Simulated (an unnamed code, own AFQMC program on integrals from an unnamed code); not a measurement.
# NbCl₂ (quartet): AFQMC on the coupled-cluster ladder, def2-TZVP, part 2 of 2

unnamed code, Gaussian basis, and an in-house AFQMC program on its integrals; all values are calculated; def2-TZVP, frozen cores. Earlier steps stand in the parts before.

## Step 13: CCSD(T) on UHF

in.yaml reads:

```yaml
crystal:
  periodic: [false, false, false]
  atoms:
    - {symbol: Nb, position_ang: [0.000000, 0.000000, 0.000000]}
    - {symbol: Cl, position_ang: [0.000000, 0.000000, -2.293400]}
    - {symbol: Cl, position_ang: [0.000000, 0.000000, 2.293400]}
basis:
  gaussian: {orbitals: def2-TZVPP}
magnetization: {spin_polarized: true, initial_magnetization: 3}
correlation: {method: ccsd_t, electrons: outside_noble_gas}
```

On the command line:

```bash
$ dft run in.yaml --threads 1 --pin off --events-out ev --progress --plain --max-ram 16896MiB --backend cuda --devices 0, --max-vram 18GiB
```

What it wrote, shortened:

```text
Functional definition: HF
  name "HF"
  cite "Fock, Z. Phys. 61, 126 (1930) doi:10.1007/BF01340294"
  parent pbe
[...]
875 factors; integrals over basis functions are off by at most 8.3e-4 eV
[...]
mean field -26545.92697244 eV, -975.5448227615 hartree, gradient 2.9e-6 eV, S^2 3.769361; 15 other end points of the search recorded, 0 dependent functions left out
determinant -26545.92697244 eV, -975.5448227615 hartree, with singles and doubles -26559.55063146 eV, -976.0454829962 hartree
determinant -26545.18486974 eV, -975.5175509905 hartree, with singles and doubles -26558.68584309 eV, -976.0137026095 hartree
determinant -26544.95070391 eV, -975.5089455547 hartree, with singles and doubles -26558.54765720 eV, -976.0086243721 hartree
determinant -26544.59758799 eV, -975.4959687841 hartree, with singles and doubles -26558.25274632 eV, -975.9977865970 hartree
determinant -26544.24019639 eV, -975.4828348853 hartree, with singles and doubles -26557.62890524 eV, -975.9748608603 hartree
determinant -26543.14179264 eV, -975.4424692918 hartree, with singles and doubles -26556.82558718 eV, -975.9453394659 hartree
14 core orbitals not correlated: weight in the atoms' cores, before any rotation towards them, 0.993 or more for the frozen orbitals, at most 0.005 for the correlated occupied ones
reference -26545.92697244 eV, -975.5448227615 hartree; 11, 8 occupied and 115, 118 virtual orbitals, 875 factors
second order -12.63486580 eV of doubles, -0.00000000 eV of singles
cycle   1  -13.55453530 eV  change   -5.2e-1 eV  update   2.5e-2
[...]
cycle  10  -13.59696768 eV  change    8.1e-6 eV  update   2.0e-5
perturbative correction -0.65042753 eV, -0.0239027708 hartree
Total energy: -26560.17436765 eV, -976.0684048783 hartree
```

Wall time 8.5 s (1 × NVIDIA H100 80GB HBM3 with 1 thread of AMD EPYC 7R13 (Zen 3), shared host); peak host memory 1.8 GiB.

From the report: ⟨S²⟩ of the determinant 3.769 (pure quartet: 3.75); correlation -14.2474 eV; T1 0.019; largest double amplitude 0.07.

## Step 14: CCSD(T) on UHF

in.yaml: that of step 13 with these lines changed.

```diff
@@ -7,3 +7,3 @@
 basis:
-  gaussian: {orbitals: def2-TZVPP}
+  gaussian: {orbitals: "def2-QZVPP.json"}
 magnetization: {spin_polarized: true, initial_magnetization: 3}
```

Same command.

What it wrote, shortened:

```text
Functional definition: HF
  name "HF"
  cite "Fock, Z. Phys. 61, 126 (1930) doi:10.1007/BF01340294"
  parent pbe
[...]
1359 factors; integrals over basis functions are off by at most 1.3e-3 eV
[...]
mean field -26546.68133048 eV, -975.5725449084 hartree, gradient 5.2e-6 eV, S^2 3.769309; 13 other end points of the search recorded, 0 dependent functions left out
determinant -26546.68133048 eV, -975.5725449084 hartree, with singles and doubles -26561.54392258 eV, -976.1187350936 hartree
determinant -26545.94629339 eV, -975.5455327934 hartree, with singles and doubles -26560.70415789 eV, -976.0878743107 hartree
determinant -26545.71624268 eV, -975.5370785857 hartree, with singles and doubles -26560.56515793 eV, -976.0827661561 hartree
determinant -26545.35418893 eV, -975.5237733559 hartree, with singles and doubles -26560.27261076 eV, -976.0720152462 hartree
determinant -26545.00610250 eV, -975.5109814156 hartree, with singles and doubles -26559.67296981 eV, -976.0499788475 hartree
determinant -26543.91418914 eV, -975.4708543398 hartree, with singles and doubles -26558.88265334 eV, -976.0209352531 hartree
14 core orbitals not correlated: weight in the atoms' cores, before any rotation towards them, 0.993 or more for the frozen orbitals, at most 0.005 for the correlated occupied ones
reference -26546.68133048 eV, -975.5725449084 hartree; 11, 8 occupied and 196, 199 virtual orbitals, 1359 factors
second order -13.86220975 eV of doubles, -0.00000000 eV of singles
cycle   1  -14.69303318 eV  change    -1.3e0 eV  update   2.8e-2
[...]
cycle  10  -14.74760825 eV  change    1.6e-5 eV  update   2.3e-5
perturbative correction -0.76413587 eV, -0.0280814751 hartree
Total energy: -26562.19307460 eV, -976.1425909904 hartree
```

Run time: 30 s. Hardware: 1 × NVIDIA H100 80GB HBM3 with 1 thread of AMD EPYC 7R13 (Zen 3), shared host; peak host memory 1.8 GiB.

From the report: ⟨S²⟩ of the determinant 3.769 (pure quartet: 3.75); correlation -15.5117 eV; T1 0.018; largest double amplitude 0.06.

## Step 15: Phaseless AFQMC, CISD trial on UHF

It reads the integrals that the CCSD(T) run on this determinant wrote.

On the command line:

```bash
$ afqmc ham --method phaseless --trial cisd --walkers 1400 --populations 20 --least-time 60 --time-step 0.005 --steps-per-block 50 --equilibration-blocks 40 --max-blocks 4000 --target-error 0.00026 --factor-cut 1e-05 --start spin_pure --seed 2661 --release-times 0.24,0.6,1.2,1.8,2.6 --release-step 0.04 --release-every 4 --taylor-order 6
```

What it wrote:

```text
orbitals 100  electrons 11 8  factors 724 of 777
reference energy -975.54105399 Eh
CCSD correlation -0.48314023 Eh in 14 cycles, weight of the determinant in the CISD state 0.8136
energy of the start -976.023667 Eh
 block  time / (1/Eh)  mean weight  energy / Eh
     1     0.250  0.9989  -976.011130
     2     0.500  1.0003  -976.019266
     3     0.750  0.9999  -976.025886
     4     1.000  0.9996  -976.032749
     5     1.250  1.0000  -976.035545
     6     1.500  0.9998  -976.039343
     7     1.750  1.0005  -976.041560
     8     2.000  1.0002  -976.042513
     9     2.250  0.9988  -976.047168
    10     2.500  0.9997  -976.047452
    11     2.750  0.9994  -976.046910
    16     4.000  0.9999  -976.047358
    21     5.250  0.9999  -976.051587
    26     6.500  0.9994  -976.047241
    31     7.750  1.0004  -976.048586
    36     9.000  0.9996  -976.048710
    41    10.250  0.9993  -976.049225
    46    11.500  1.0000  -976.045716
    51    12.750  0.9999  -976.047268
    56    14.000  0.9998  -976.051495
    61    15.250  1.0000  -976.051407
    66    16.500  1.0003  -976.048418
    71    17.750  1.0003  -976.050007
    76    19.000  0.9997  -976.048838
    81    20.250  0.9999  -976.048468
    86    21.500  1.0007  -976.047761
    91    22.750  1.0010  -976.047852
    96    24.000  0.9998  -976.050438
   101    25.250  1.0002  -976.050293
   106    26.500  0.9994  -976.050626
   111    27.750  1.0001  -976.046662
   116    29.000  0.9995  -976.050823
   121    30.250  0.9999  -976.051307
   126    31.500  1.0009  -976.050270
   131    32.750  0.9999  -976.045949
   136    34.000  0.9999  -976.049109
   141    35.250  0.9999  -976.044970
   146    36.500  0.9990  -976.046387
   151    37.750  0.9998  -976.048722
   156    39.000  1.0005  -976.046192
   161    40.250  1.0006  -976.046069
   166    41.500  1.0014  -976.047114
   171    42.750  1.0003  -976.049837
   176    44.000  1.0003  -976.049160
   181    45.250  1.0004  -976.048192
   186    46.500  1.0000  -976.048786
   191    47.750  1.0004  -976.047072
   196    49.000  1.0003  -976.050244
   201    50.250  1.0001  -976.048858
   206    51.500  1.0001  -976.048926
   211    52.750  0.9999  -976.051368
   216    54.000  0.9991  -976.048401
error from the spread of 20 populations
released: time / (1/Eh)  energy / Eh  error  mean overlap
  0.24  -976.048514  0.000264  0.9995
  0.60  -976.049033  0.000240  0.9931
  1.20  -976.049364  0.000394  0.9866
  1.80  -976.049776  0.000733  0.9688
  2.60  -976.049256  0.000780  0.9694
energy -976.048143 +/- 0.000292 Eh
```

Hardware: 1 × NVIDIA H100 80GB HBM3 with 2 threads of AMD EPYC 7R13 (Zen 3), shared host.

Energy -26559.6230 ± 0.0080 eV. Caveats: constraint bias not in the error.

## Step 16: Phaseless AFQMC, single-determinant trial on UHF

It reads the integrals that the CCSD(T) run on this determinant wrote.

On the command line:

```bash
$ afqmc ham --method phaseless --trial hf --walkers 1400 --populations 20 --least-time 40 --time-step 0.005 --steps-per-block 20 --equilibration-blocks 160 --max-blocks 4000 --target-error 0.0013 --factor-cut 1e-05 --start spin_pure --seed 3007 --taylor-order 6
```

What it wrote:

```text
orbitals 100  electrons 11 8  factors 724 of 777
reference energy -975.54105399 Eh
CCSD correlation -0.48314023 Eh in 14 cycles, weight of the determinant in the CISD state 0.8136
energy of the start -975.541280 Eh
 block  time / (1/Eh)  mean weight  energy / Eh
     1     0.100  1.0024  -975.659258
     2     0.200  1.0030  -975.742951
     3     0.300  1.0027  -975.801377
     4     0.400  1.0022  -975.847965
     5     0.500  1.0025  -975.884789
     6     0.600  1.0014  -975.909781
     7     0.700  1.0027  -975.936327
     8     0.800  1.0023  -975.955413
     9     0.900  1.0009  -975.965491
    10     1.000  1.0004  -975.981626
    11     1.100  1.0009  -975.992566
    21     2.100  0.9996  -976.043964
    31     3.100  0.9997  -976.048906
    41     4.100  1.0001  -976.047964
    51     5.100  1.0000  -976.038800
    61     6.100  0.9997  -976.050772
    71     7.100  0.9990  -976.049443
    81     8.100  0.9998  -976.039516
    91     9.100  1.0000  -976.045032
   101    10.100  1.0001  -976.046448
   111    11.100  0.9999  -976.051353
   121    12.100  0.9996  -976.057344
   131    13.100  0.9998  -976.055589
   141    14.100  0.9999  -976.055547
   151    15.100  0.9999  -976.043795
   161    16.100  1.0002  -976.054407
   171    17.100  0.9998  -976.055074
   181    18.100  0.9992  -976.044658
   191    19.100  0.9990  -976.042262
   201    20.100  0.9989  -976.038857
   211    21.100  0.9997  -976.046102
   221    22.100  1.0012  -976.060347
   231    23.100  0.9993  -976.053467
   241    24.100  0.9992  -976.049336
   251    25.100  0.9995  -976.045490
   261    26.100  0.9992  -976.038125
   271    27.100  0.9996  -976.039855
   281    28.100  1.0003  -976.051592
   291    29.100  1.0007  -976.049953
   301    30.100  1.0003  -976.040618
   311    31.100  1.0004  -976.045394
   321    32.100  0.9992  -976.054331
   331    33.100  1.0005  -976.051814
   341    34.100  0.9997  -976.045126
   351    35.100  1.0005  -976.044326
   361    36.100  0.9991  -976.045790
   371    37.100  1.0001  -976.045665
   381    38.100  1.0009  -976.043798
   391    39.100  1.0003  -976.057921
error from the spread of 20 populations
energy -976.047360 +/- 0.001186 Eh
```

Energy -26559.6017 ± 0.0323 eV. Caveats: constraint bias not in the error.

## Step 17: Free-projection AFQMC, CISD trial on UHF

It reads the integrals that the CCSD(T) run on this determinant wrote.

On the command line:

```bash
$ afqmc ham --method free --trial cisd --walkers 1400 --time-step 0.03 --max-blocks 4000 --target-error 0.00052 --factor-cut 1e-05 --seed 9502 --times 0,0.21,0.42,0.81,1.2,1.8,2.4,3 --taylor-order 8
```

What it wrote:

```text
orbitals 100  electrons 11 8  factors 724 of 777
reference energy -975.54105399 Eh
CCSD correlation -0.48314023 Eh in 14 cycles, weight of the determinant in the CISD state 0.8136
repeat  energy at the last time / Eh  error
    10  -976.046834  0.002022
    20  -976.046805  0.001234
time / (1/Eh)  energy / Eh  error  mean overlap
  0.00  -976.024235  0.000127  1.2292
  0.21  -976.035398  0.000157  1.2343
  0.42  -976.040716  0.000227  1.2345
  0.81  -976.045041  0.000218  1.2399
  1.20  -976.046526  0.000334  1.2565
  1.80  -976.048221  0.000500  1.2626
  2.40  -976.047702  0.000468  1.2857
  3.00  -976.046312  0.001047  1.3368
energy -976.046312 +/- 0.001047 Eh
```

Energy -26559.5732 ± 0.0285 eV. Caveats: remainder of the start not in the error; error above the target.

## Step 18: All levels side by side

On the ROHF determinant, counted from CCSD(T) (a yardstick, not exact):

```csv
level,energy (eV),from CCSD(T) (kcal/mol),statistical error (kcal/mol)
HF,-26545.6654,+319.00,
MP2,-26557.8674,+37.61,
CCSD,-26558.8909,+14.01,
CCSD(T),-26559.4986,0.00,
"Phaseless AFQMC, CISD trial, step 0.005, 1400 walkers",-26559.5416,-0.99,0.16
"Phaseless AFQMC, single-determinant trial, step 0.005, 1400 walkers",-26559.5352,-0.84,0.77
"Free-projection AFQMC, CISD trial, step 0.03, 1400 walkers",-26559.5594,-1.40,0.74
```

On the UHF determinant, counted from CCSD(T) (a yardstick, not exact):

```csv
level,energy (eV),from CCSD(T) (kcal/mol),statistical error (kcal/mol)
HF,-26545.8244,+317.13,
MP2,-26557.9695,+37.06,
CCSD,-26558.9713,+13.96,
CCSD(T),-26559.5765,0.00,
"Phaseless AFQMC, CISD trial, step 0.005, 1400 walkers",-26559.6230,-1.07,0.18
"Phaseless AFQMC, single-determinant trial, step 0.005, 1400 walkers",-26559.6017,-0.58,0.74
"Free-projection AFQMC, CISD trial, step 0.03, 1400 walkers",-26559.5732,+0.08,0.66
```

The functionals' totals stand on their own zeros and serve differences with other points: PBE -26588.685 eV; r2SCAN -26597.737 eV; PBE0 -26589.952 eV; B3LYP -26599.741 eV; wB97M-V -26594.750 eV; B2PLYP -26586.631 eV.

## Step 19: What came out

What follows sums up all 2 parts.

| quantity | value |
| --- | --- |
| Phaseless AFQMC, CISD trial on ROHF from CCSD(T) | -0.99 ± 0.16 kcal/mol |
| Phaseless AFQMC, single-determinant trial on ROHF from CCSD(T) | -0.84 ± 0.77 kcal/mol |
| Free-projection AFQMC, CISD trial on ROHF from CCSD(T) | -1.40 ± 0.74 kcal/mol |
| Phaseless AFQMC, CISD trial on UHF from CCSD(T) | -1.07 ± 0.18 kcal/mol |
| Phaseless AFQMC, single-determinant trial on UHF from CCSD(T) | -0.58 ± 0.74 kcal/mol |
| Free-projection AFQMC, CISD trial on UHF from CCSD(T) | +0.08 ± 0.66 kcal/mol |

In words: On ROHF the phaseless walk with the CISD trial lies -0.99 kcal/mol from CCSD(T), 6 times its error bar. Free projection has no constraint; at the last time it gives -1.40 ± 0.74 kcal/mol. On UHF the phaseless walk with the CISD trial lies -1.07 kcal/mol from CCSD(T), 6 times its error bar. Free projection has no constraint; at the last time it gives +0.08 ± 0.66 kcal/mol, and from a start that isn't spin pure other spins can mix in. Error bars are statistical and leave out the constraint, the time step and what remains of the start. Nb carries a core potential, and spin-orbit coupling is left out.
